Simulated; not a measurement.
# Cl₂FHSZr: one molecule under many settings

How do the results and run time of Cl₂FHSZr respond when the settings are drawn wide?

The runs use an electronic-structure code, Gaussian basis; the settings change from run to run.

## (1) The molecule

An earlier PBE0-D4 in a triple-zeta def2 set relaxation fixed the geometry. Zr takes a core potential in def2 sets; no spin-orbit term is included.

SMILES `[F][Zr]([SH])([Cl])[Cl]`, 6 atoms, charge 0, spin multiplicity 1.

Atoms are counted from 1 here; the program's logs count them from 0.

Bond lengths: F1–Zr2 1.880 Å, Zr2–S3 2.422 Å, Zr2–Cl4 2.329 Å, Zr2–Cl5 2.329 Å, S3–H6 1.349 Å. Angles: F1–Zr2–S3 106.9°, F1–Zr2–Cl4 111.1°, F1–Zr2–Cl5 111.1°, S3–Zr2–Cl4 109.2°, S3–Zr2–Cl5 109.2°, Cl4–Zr2–Cl5 109.3°, Zr2–S3–H6 89.6°.

Geometry (Å):

```
F     0.0953   -1.7955   -0.6963
Zr   -0.2796    0.0222   -0.3956
S     0.8988    0.6617    1.6212
Cl   -2.5619    0.3693   -0.0894
Cl    0.4671    1.3362   -2.1672
H     1.3803   -0.5939    1.7272
```

## (2) rPW86-PBE/STO-3G

Options: unrestricted orbitals.

Input file in.yaml:

```yaml
crystal:
  periodic: [false, false, false]
  atoms:
    - {symbol: F, position_ang: [0.095277, -1.795465, -0.696337]}
    - {symbol: Zr, position_ang: [-0.279649, 0.022172, -0.395556]}
    - {symbol: S, position_ang: [0.898847, 0.661710, 1.621219]}
    - {symbol: Cl, position_ang: [-2.561888, 0.369268, -0.089370]}
    - {symbol: Cl, position_ang: [0.467126, 1.336198, -2.167195]}
    - {symbol: H, position_ang: [1.380276, -0.593882, 1.727229]}
basis:
  gaussian: {orbitals: STO-3G}
magnetization: {spin_polarized: true, initial_magnetization: 0}
hamiltonian: {xc: {name: rPW86-PBE}}
```

On the command line:

```bash
$ dft run in.yaml --threads 4 --pin off --events-out ev --progress --plain --max-ram 10444MiB
```

What it wrote:

```text
Functional definition: rPW86-PBE
  name "rPW86-PBE"
  cite "Murray, Lee & Langreth, J. Chem. Theory Comput. 5, 2754 (2009) doi:10.1021/ct900365q"
  cite "Perdew, Burke & Ernzerhof, Phys. Rev. Lett. 77, 3865 (1996) doi:10.1103/PhysRevLett.77.3865"
  parent pbe
  exchange = rpw86_x
  correlation = pbe_c
708 factors; integrals over basis functions are off by at most 4.8e-5 eV
mean field evaluation 1: about -133620.5441 eV, gradient 1.2e1 eV
mean field evaluation 2: about -133613.3720 eV, gradient 3.4e1 eV
mean field evaluation 4: about -133622.0026 eV, gradient 3.5e0 eV
mean field evaluation 8: about -133622.0400 eV, gradient 1.8e-1 eV
mean field -133622.04024674 eV, -4910.5194067960 hartree, gradient 3.2e-5 eV, S^2 0.000000; 0 other end points of the search recorded, 0 dependent functions left out
reference -133622.04031343 eV, -4910.5194092465 hartree; 50, 50 occupied and 10, 10 virtual orbitals, 708 factors
Total energy: -133622.04031343 eV, -4910.5194092465 hartree
```

Wall time 3.1 s (4 threads of Arm Neoverse V1, shared host); peak memory 0.29 GiB.

⟨S²⟩ 0.000.

## (3) wB97/def2-SVPD

Set apart from the defaults: multiplicity 3, a grid of angular degree 11.

in.yaml: that of step 2 with these lines changed.

```diff
@@ -10,4 +10,5 @@
 basis:
-  gaussian: {orbitals: STO-3G}
-magnetization: {spin_polarized: true, initial_magnetization: 0}
-hamiltonian: {xc: {name: rPW86-PBE}}
+  gaussian: {orbitals: def2-SVPD, final_grid: {core_spheres: 5, valence_spheres: 4, degree: 11}}
+magnetization: {spin_polarized: true, initial_magnetization: 2}
+hamiltonian: {xc: {name: wB97}}
+output: {forces: true}
```

Same command.

What it wrote, cut to the lines that bear on the results:

```text
Functional definition: wB97
  name "wB97"
  cite "Chai & Head-Gordon, J. Chem. Phys. 128, 084106 (2008) doi:10.1063/1.2834918"
  cite "Becke, J. Chem. Phys. 107, 8554 (1997) doi:10.1063/1.475007"
[...]
  # The coefficients of nought are those of the uniform gas.
[...]
      + integral(e_c_pw_opposite_spin*poly(b97_u_opposite, 1, cos1, cos2, cos3, cos4))
1349 factors; their error is unknown
557 factors; integrals over basis functions are off by at most 4.1e-5 eV
[...]
mean field -39884.42185471 eV, -1465.7254685285 hartree, gradient 7.3e-10 eV, S^2 2.006605; 6 other end points of the search recorded, 0 dependent functions left out
[...]
reference -39884.42183988 eV, -1465.7254679835 hartree; 37, 35 occupied and 109, 111 virtual orbitals, 1349 factors
Total energy: -39884.42183988 eV, -1465.7254679835 hartree
Atom 0 at     0.095277    -1.795465    -0.696337 Å, force     0.452652    -1.555641     0.293105 eV/Å
Atom 1 at    -0.279649     0.022172    -0.395556 Å, force    -1.401402    -0.594796    -3.190176 eV/Å
Atom 2 at     0.898847     0.661710     1.621219 Å, force     1.538536     0.924681     2.899706 eV/Å
Atom 3 at    -2.561888     0.369268    -0.089370 Å, force    -1.317582     0.356840     0.517368 eV/Å
Atom 4 at     0.467126     1.336198    -2.167195 Å, force     0.527630     0.942396    -0.624413 eV/Å
Atom 5 at     1.380276    -0.593882     1.727229 Å, force     0.200165    -0.073480     0.104410 eV/Å
Dipole moment:     0.787702    -0.060511     1.028721 e Å
```

It took 28 s on 4 threads of Arm Neoverse V1, shared host; peak memory 0.55 GiB.

Largest force 3.535 eV/Å, dipole 6.23 D, ⟨S²⟩ 2.007.

## (4) CAM-B3LYP/def2-mTZVPP

Set apart from the defaults: coordinates scaled by 0.96, D3(BJ) with three-body dispersion.

Input file in.yaml:

```yaml
crystal:
  periodic: [false, false, false]
  atoms:
    - {symbol: F, position_ang: [0.091466, -1.723647, -0.668483]}
    - {symbol: Zr, position_ang: [-0.268463, 0.021285, -0.379733]}
    - {symbol: S, position_ang: [0.862893, 0.635241, 1.556370]}
    - {symbol: Cl, position_ang: [-2.459412, 0.354497, -0.085796]}
    - {symbol: Cl, position_ang: [0.448441, 1.282750, -2.080507]}
    - {symbol: H, position_ang: [1.325065, -0.570127, 1.658140]}
basis:
  gaussian: {orbitals: def2-mTZVPP}
hamiltonian: {xc: {name: CAM-B3LYP}, dispersion: d3bjatm}
output: {forces: true}
```

The command is unchanged.

What it wrote, cut to the lines that bear on the results:

```text
Functional definition: CAM-B3LYP
  name "CAM-B3LYP"
  cite "Yanai, Tew & Handy, Chem. Phys. Lett. 393, 51 (2004) doi:10.1016/j.cplett.2004.06.011"
  cite "Iikura, Tsuneda, Yanai & Hirao, J. Chem. Phys. 115, 3540 (2001) doi:10.1063/1.1383587"
  cite "Becke, Phys. Rev. A 38, 3098 (1988) doi:10.1103/PhysRevA.38.3098"
  cite "Lee, Yang & Parr, Phys. Rev. B 37, 785 (1988) doi:10.1103/PhysRevB.37.785"
  cite "Vosko, Wilk & Nusair, Can. J. Phys. 58, 1200 (1980) doi:10.1139/p80-159"
[...]
  # Exact exchange under (alpha + beta erf(omega r))/r, Becke's under what is left of 1/r.
[...]
1370 factors; integrals over basis functions are off by at most 1.1e-3 eV
419 factors; integrals over basis functions are off by at most 1.1e-5 eV
[...]
mean field -39902.97006343 eV, -1466.4071026265 hartree, gradient 1.9e-5 eV, S^2 0.000000; 0 other end points of the search recorded, 0 dependent functions left out
[...]
reference -39902.97020481 eV, -1466.4071078221 hartree; 36, 36 occupied and 107, 107 virtual orbitals, 1370 factors
Total energy: -39903.19084249 eV, -1466.4152161073 hartree
Atom 0 at     0.091466    -1.723647    -0.668483 Å, force     0.674505    -3.285429    -0.548289 eV/Å
Atom 1 at    -0.268463     0.021285    -0.379733 Å, force    -0.069206     1.055041     0.392345 eV/Å
Atom 2 at     0.862893     0.635241     1.556370 Å, force     0.417663     1.986503     1.547842 eV/Å
Atom 3 at    -2.459412     0.354497    -0.085796 Å, force    -2.459282     0.352959     0.316592 eV/Å
Atom 4 at     0.448441     1.282750    -2.080507 Å, force     0.801630     1.393907    -1.920288 eV/Å
Atom 5 at     1.325065    -0.570127     1.658140 Å, force     0.634688    -1.502980     0.211798 eV/Å
Dipole moment:     0.107371    -0.170540     0.076558 e Å
```

It took 3.5 s on 4 threads of Arm Neoverse V1, shared host; peak memory 0.47 GiB.

Largest force 3.398 eV/Å, dipole 1.04 D.

## (5) wB97X-V/STO-3G

Input file in.yaml:

```yaml
crystal:
  periodic: [false, false, false]
  atoms:
    - {symbol: F, position_ang: [0.095277, -1.795465, -0.696337]}
    - {symbol: Zr, position_ang: [-0.279649, 0.022172, -0.395556]}
    - {symbol: S, position_ang: [0.898847, 0.661710, 1.621219]}
    - {symbol: Cl, position_ang: [-2.561888, 0.369268, -0.089370]}
    - {symbol: Cl, position_ang: [0.467126, 1.336198, -2.167195]}
    - {symbol: H, position_ang: [1.380276, -0.593882, 1.727229]}
basis:
  gaussian: {orbitals: STO-3G}
hamiltonian: {xc: {name: wB97X-V}}
output: {forces: true}
```

Launched as before.

What it wrote, cut to the lines that bear on the results:

```text
Functional definition: wB97X-V
  name "wB97X-V"
  cite "Mardirossian & Head-Gordon, Phys. Chem. Chem. Phys. 16, 9904 (2014) doi:10.1039/C3CP54374A"
  cite "Becke, J. Chem. Phys. 107, 8554 (1997) doi:10.1063/1.475007"
  cite "Vydrov & Van Voorhis, J. Chem. Phys. 133, 244103 (2010) doi:10.1063/1.3521275"
[...]
      + integral(e_c_pw_opposite_spin*poly(b97_u_opposite, cos0, cos1)) + vv10(b, c)
708 factors; integrals over basis functions are off by at most 4.8e-5 eV
188 factors; integrals over basis functions are off by at most 7.9e-7 eV
[...]
mean field -133554.72050858 eV, -4908.0454520494 hartree, gradient 3.6e-5 eV, S^2 0.000000; 0 other end points of the search recorded, 0 dependent functions left out
[...]
reference -133554.72050756 eV, -4908.0454520120 hartree; 50, 50 occupied and 10, 10 virtual orbitals, 708 factors
Total energy: -133554.72050756 eV, -4908.0454520120 hartree
Atom 0 at     0.095277    -1.795465    -0.696337 Å, force    -0.316619     1.413622     0.196978 eV/Å
Atom 1 at    -0.279649     0.022172    -0.395556 Å, force     0.904570    -0.554147     1.062310 eV/Å
Atom 2 at     0.898847     0.661710     1.621219 Å, force    -0.904157    -0.317410    -1.466227 eV/Å
Atom 3 at    -2.561888     0.369268    -0.089370 Å, force     0.201668    -0.129898    -0.024312 eV/Å
Atom 4 at     0.467126     1.336198    -2.167195 Å, force    -0.023039    -0.201495     0.130205 eV/Å
Atom 5 at     1.380276    -0.593882     1.727229 Å, force     0.137576    -0.210673     0.101047 eV/Å
Dipole moment:     0.362697    -0.539619     0.276846 e Å
```

It took 3.9 s on 4 threads of Arm Neoverse V1, shared host; peak memory 0.26 GiB.

Largest force 1.752 eV/Å, dipole 3.39 D.

## (6) wB97X-V/def2-TZVPP

Options: high accuracy, the search for lower states set to light.

in.yaml: that of step 5 with these lines changed.

```diff
@@ -10,4 +10,6 @@
 basis:
-  gaussian: {orbitals: STO-3G}
+  gaussian: {orbitals: def2-TZVPP}
 hamiltonian: {xc: {name: wB97X-V}}
+accuracy: high
+scf: {lower_state_search: light}
 output: {forces: true}
```

The command is unchanged.

What it wrote, cut to the lines that bear on the results:

```text
Functional definition: wB97X-V
  name "wB97X-V"
  cite "Mardirossian & Head-Gordon, Phys. Chem. Chem. Phys. 16, 9904 (2014) doi:10.1039/C3CP54374A"
  cite "Becke, J. Chem. Phys. 107, 8554 (1997) doi:10.1063/1.475007"
  cite "Vydrov & Van Voorhis, J. Chem. Phys. 133, 244103 (2010) doi:10.1063/1.3521275"
[...]
      + integral(e_c_pw_opposite_spin*poly(b97_u_opposite, cos0, cos1)) + vv10(b, c)
3670 factors; integrals over basis functions are off by at most 1.8e-8 eV
547 factors; integrals over basis functions are off by at most 1.3e-9 eV
[...]
mean field -39897.82303448 eV, -1466.2179528013 hartree, gradient 5.2e-8 eV, S^2 0.000000; 0 other end points of the search recorded, 0 dependent functions left out
[...]
reference -39897.82303417 eV, -1466.2179527901 hartree; 36, 36 occupied and 191, 191 virtual orbitals, 3670 factors
Total energy: -39897.82303417 eV, -1466.2179527901 hartree
Atom 0 at     0.095277    -1.795465    -0.696337 Å, force    -0.010858     0.036513     0.001259 eV/Å
Atom 1 at    -0.279649     0.022172    -0.395556 Å, force     0.040015    -0.057027     0.031829 eV/Å
Atom 2 at     0.898847     0.661710     1.621219 Å, force     0.057585    -0.088583     0.041974 eV/Å
Atom 3 at    -2.561888     0.369268    -0.089370 Å, force    -0.080719    -0.003154    -0.000931 eV/Å
Atom 4 at     0.467126     1.336198    -2.167195 Å, force     0.022438     0.029850    -0.071740 eV/Å
Atom 5 at     1.380276    -0.593882     1.727229 Å, force    -0.028461     0.082401    -0.002392 eV/Å
Dipole moment:     0.109539    -0.164070     0.082705 e Å
```

Wall time 71 s (4 threads of Arm Neoverse V1, shared host); peak memory 1.9 GiB.

Largest force 0.114 eV/Å, dipole 1.03 D.

## (7) B97/def2-mTZVPP

This run has density fitting with def2-universal-jkfit.

in.yaml: that of step 6 with these lines changed.

```diff
@@ -10,6 +10,3 @@
 basis:
-  gaussian: {orbitals: def2-TZVPP}
-hamiltonian: {xc: {name: wB97X-V}}
-accuracy: high
-scf: {lower_state_search: light}
-output: {forces: true}
+  gaussian: {orbitals: def2-mTZVPP, fitting: {mean_field: def2-universal-jkfit}}
+hamiltonian: {xc: {name: B97}}
```

Same command.

What it wrote, cut to the lines that bear on the results:

```text
Functional definition: B97
  name "B97"
  cite "Becke, J. Chem. Phys. 107, 8554 (1997) doi:10.1063/1.475007"
[...]
      + integral(e_c_pw_opposite_spin*poly(b97_u_opposite, cos0, cos1, cos2))
734 factors; integrals over basis functions are off by at most 1.6e0 eV
[...]
mean field -39898.59171426 eV, -1466.2462012624 hartree, gradient 3.3e-5 eV, S^2 0.000000; 0 other end points of the search recorded, 0 dependent functions left out
reference -39898.59175007 eV, -1466.2462025783 hartree; 36, 36 occupied and 107, 107 virtual orbitals, 734 factors
Total energy: -39898.59175007 eV, -1466.2462025783 hartree
```

It took 3.7 s on 4 threads of Arm Neoverse V1, shared host; peak memory 0.34 GiB.

## (8) r2SCAN0/def2-TZVP

This run has finite nuclei, D3(BJ) with three-body dispersion, high accuracy.

in.yaml: that of step 7 with these lines changed.

```diff
@@ -10,3 +10,4 @@
 basis:
-  gaussian: {orbitals: def2-mTZVPP, fitting: {mean_field: def2-universal-jkfit}}
-hamiltonian: {xc: {name: B97}}
+  gaussian: {orbitals: def2-TZVP, nuclear_model: gaussian}
+hamiltonian: {xc: {name: r2SCAN0}, dispersion: d3bjatm}
+accuracy: high
```

Same command.

What it wrote, cut to the lines that bear on the results:

```text
Functional definition: r2SCAN0
  name "r2SCAN0"
  cite "Bursch, Neugebauer, Ehlert & Grimme, J. Chem. Phys. 156, 134105 (2022) doi:10.1063/5.0086040"
  cite "Furness, Kaplan, Ning, Perdew & Sun, J. Phys. Chem. Lett. 11, 8208 (2020) doi:10.1021/acs.jpclett.0c02405"
  cite "Furness, Kaplan, Ning, Perdew & Sun, J. Phys. Chem. Lett. 11, 9248 (2020) doi:10.1021/acs.jpclett.0c03077"
  parent r2scan
[...]
3135 factors; integrals over basis functions are off by at most 3.8e-8 eV
[...]
mean field -39900.34378436 eV, -1466.3105886508 hartree, gradient 7.7e-8 eV, S^2 0.000000; 0 other end points of the search recorded, 0 dependent functions left out
reference -39900.34378578 eV, -1466.3105887030 hartree; 36, 36 occupied and 152, 152 virtual orbitals, 3135 factors
Total energy: -39900.41786553 eV, -1466.3133110837 hartree
```

Wall time 19 s (4 threads of Arm Neoverse V1, shared host); peak memory 1.1 GiB.

## (9) r2SCANh/x2c-TZVPPall

Set apart from the defaults: charge -1, multiplicity 2, a point charge of 1.00 e beside it, D3(BJ) with three-body dispersion.

in.yaml: that of step 8 with these lines changed.

```diff
@@ -10,4 +10,6 @@
 basis:
-  gaussian: {orbitals: def2-TZVP, nuclear_model: gaussian}
-hamiltonian: {xc: {name: r2SCAN0}, dispersion: d3bjatm}
-accuracy: high
+  gaussian: {orbitals: x2c-TZVPPall, point_charges: [{charge: 1.00, position_ang: [4.932, 0.716, 0.646]}]}
+total_charge: -1
+magnetization: {spin_polarized: true, initial_magnetization: 1}
+hamiltonian: {xc: {name: r2SCANh}, dispersion: d3bjatm}
+output: {forces: true}
```

Launched as before.

What it wrote, cut to the lines that bear on the results:

```text
Functional definition: r2SCANh
  name "r2SCANh"
  cite "Bursch, Neugebauer, Ehlert & Grimme, J. Chem. Phys. 156, 134105 (2022) doi:10.1063/5.0086040"
  cite "Furness, Kaplan, Ning, Perdew & Sun, J. Phys. Chem. Lett. 11, 8208 (2020) doi:10.1021/acs.jpclett.0c02405"
  cite "Furness, Kaplan, Ning, Perdew & Sun, J. Phys. Chem. Lett. 11, 9248 (2020) doi:10.1021/acs.jpclett.0c03077"
  parent r2scan
[...]
1664 factors; their error is unknown
[...]
mean field -136651.59235378 eV, -5021.8533932255 hartree, gradient 5.1e-6 eV, S^2 0.755052; 8 other end points of the search recorded, 0 dependent functions left out
[...]
reference -136651.59239699 eV, -5021.8533948131 hartree; 51, 50 occupied and 199, 200 virtual orbitals, 1664 factors
Total energy: -136651.65793476 eV, -5021.8558032818 hartree
Relativity: scalar
Atom 0 at     0.095277    -1.795465    -0.696337 Å, force     0.139675    -1.195312     0.132685 eV/Å
Atom 1 at    -0.279649     0.022172    -0.395556 Å, force     0.958012     0.663411     0.584472 eV/Å
Atom 2 at     0.898847     0.661710     1.621219 Å, force     0.318976     0.390169     0.212850 eV/Å
Atom 3 at    -2.561888     0.369268    -0.089370 Å, force    -1.016014     0.023233    -0.041130 eV/Å
Atom 4 at     0.467126     1.336198    -2.167195 Å, force     0.290195     0.752620    -0.888680 eV/Å
Atom 5 at     1.380276    -0.593882     1.727229 Å, force     0.270182    -0.543314     0.107308 eV/Å
Dipole moment:    -1.263939    -0.156189    -0.303027 e Å
```

Wall time 2.2 min (4 threads of Arm Neoverse V1, shared host); peak memory 2.1 GiB.

Largest force 1.304 eV/Å, ⟨S²⟩ 0.755.

## (10) wB97X/def2-SVPD

Options: charge +1, multiplicity 2, atoms shaken by 0.03 Å, the search for lower states set to off.

Input file in.yaml:

```yaml
crystal:
  periodic: [false, false, false]
  atoms:
    - {symbol: F, position_ang: [0.089433, -1.807770, -0.731267]}
    - {symbol: Zr, position_ang: [-0.314002, 0.051099, -0.435354]}
    - {symbol: S, position_ang: [0.885379, 0.634716, 1.635693]}
    - {symbol: Cl, position_ang: [-2.620656, 0.380633, -0.080894]}
    - {symbol: Cl, position_ang: [0.450288, 1.334796, -2.145524]}
    - {symbol: H, position_ang: [1.421751, -0.616042, 1.721707]}
basis:
  gaussian: {orbitals: def2-SVPD}
total_charge: 1
magnetization: {spin_polarized: true, initial_magnetization: 1}
hamiltonian: {xc: {name: wB97X}}
scf: {lower_state_search: off}
```

Launched as before.

What it wrote, cut to the lines that bear on the results:

```text
Functional definition: wB97X
  name "wB97X"
  cite "Chai & Head-Gordon, J. Chem. Phys. 128, 084106 (2008) doi:10.1063/1.2834918"
  cite "Becke, J. Chem. Phys. 107, 8554 (1997) doi:10.1063/1.475007"
[...]
  # The coefficients of nought are those of the uniform gas.
[...]
      + exact_x_lr(omega)
[...]
      + integral(e_c_pw_opposite_spin*poly(b97_u_opposite, 1, cos1, cos2, cos3, cos4))
[...]
1356 factors; integrals over basis functions are off by at most 1.1e-3 eV
442 factors; integrals over basis functions are off by at most 2.6e-5 eV
[...]
mean field -39878.36133513 eV, -1465.5027485420 hartree, gradient 6.6e-6 eV, S^2 0.755395; 0 other end points of the search recorded, 0 dependent functions left out
reference -39878.36127256 eV, -1465.5027462426 hartree; 36, 35 occupied and 110, 111 virtual orbitals, 1356 factors
Total energy: -39878.36127256 eV, -1465.5027462426 hartree
Checks for a lower state left out: stability, starts, cluster_reference, orbital_swaps, neighbouring_geometries, increment
```

Wall time 11 s (4 threads of Arm Neoverse V1, shared host); peak memory 0.57 GiB.

⟨S²⟩ 0.755.

## (11) The runs in one table

```tsv
level	charge	multiplicity	geometry	functions	energy (eV)	time
rPW86-PBE/STO-3G	0	1	relaxed	60	-133622.040	3.1 s
wB97/def2-SVPD	0	3	relaxed	146	-39884.422	28 s
CAM-B3LYP/def2-mTZVPP	0	1	scaled	143	-39903.191	3.5 s
wB97X-V/STO-3G	0	1	relaxed	60	-133554.721	3.9 s
wB97X-V/def2-TZVPP	0	1	relaxed	227	-39897.823	71 s
B97/def2-mTZVPP	0	1	relaxed	143	-39898.592	3.7 s
r2SCAN0/def2-TZVP	0	1	relaxed	188	-39900.418	19 s
r2SCANh/x2c-TZVPPall	-1	2	relaxed, point charge	250	-136651.658	2.2 min
wB97X/def2-SVPD	1	2	shaken	146	-39878.361	11 s
```

## (12) Results

| quantity | value |
| --- | --- |
| runs | 9 |
| quickest | rPW86-PBE/STO-3G, 3.1 s |
| slowest | r2SCANh/x2c-TZVPPall, 2.2 min |
| spread of total energies, same state and geometry | 93724.2 eV |
| dipole, same state and geometry | 1.03 to 3.39 D |

In words: Run time spans a factor of 43, from rPW86-PBE/STO-3G to r2SCANh/x2c-TZVPPall. The jobs differ in tasks and options as well as level. Total energies at one charge and spin differ by 93724 eV between levels, so only differences within one level mean anything. At the PBE0-D4/def2-TZVP geometry and in the same state, runs without warnings or point charges leave forces up to 1.75 eV/Å (wB97X-V/STO-3G), against 3.4 eV/Å where the atoms were moved.
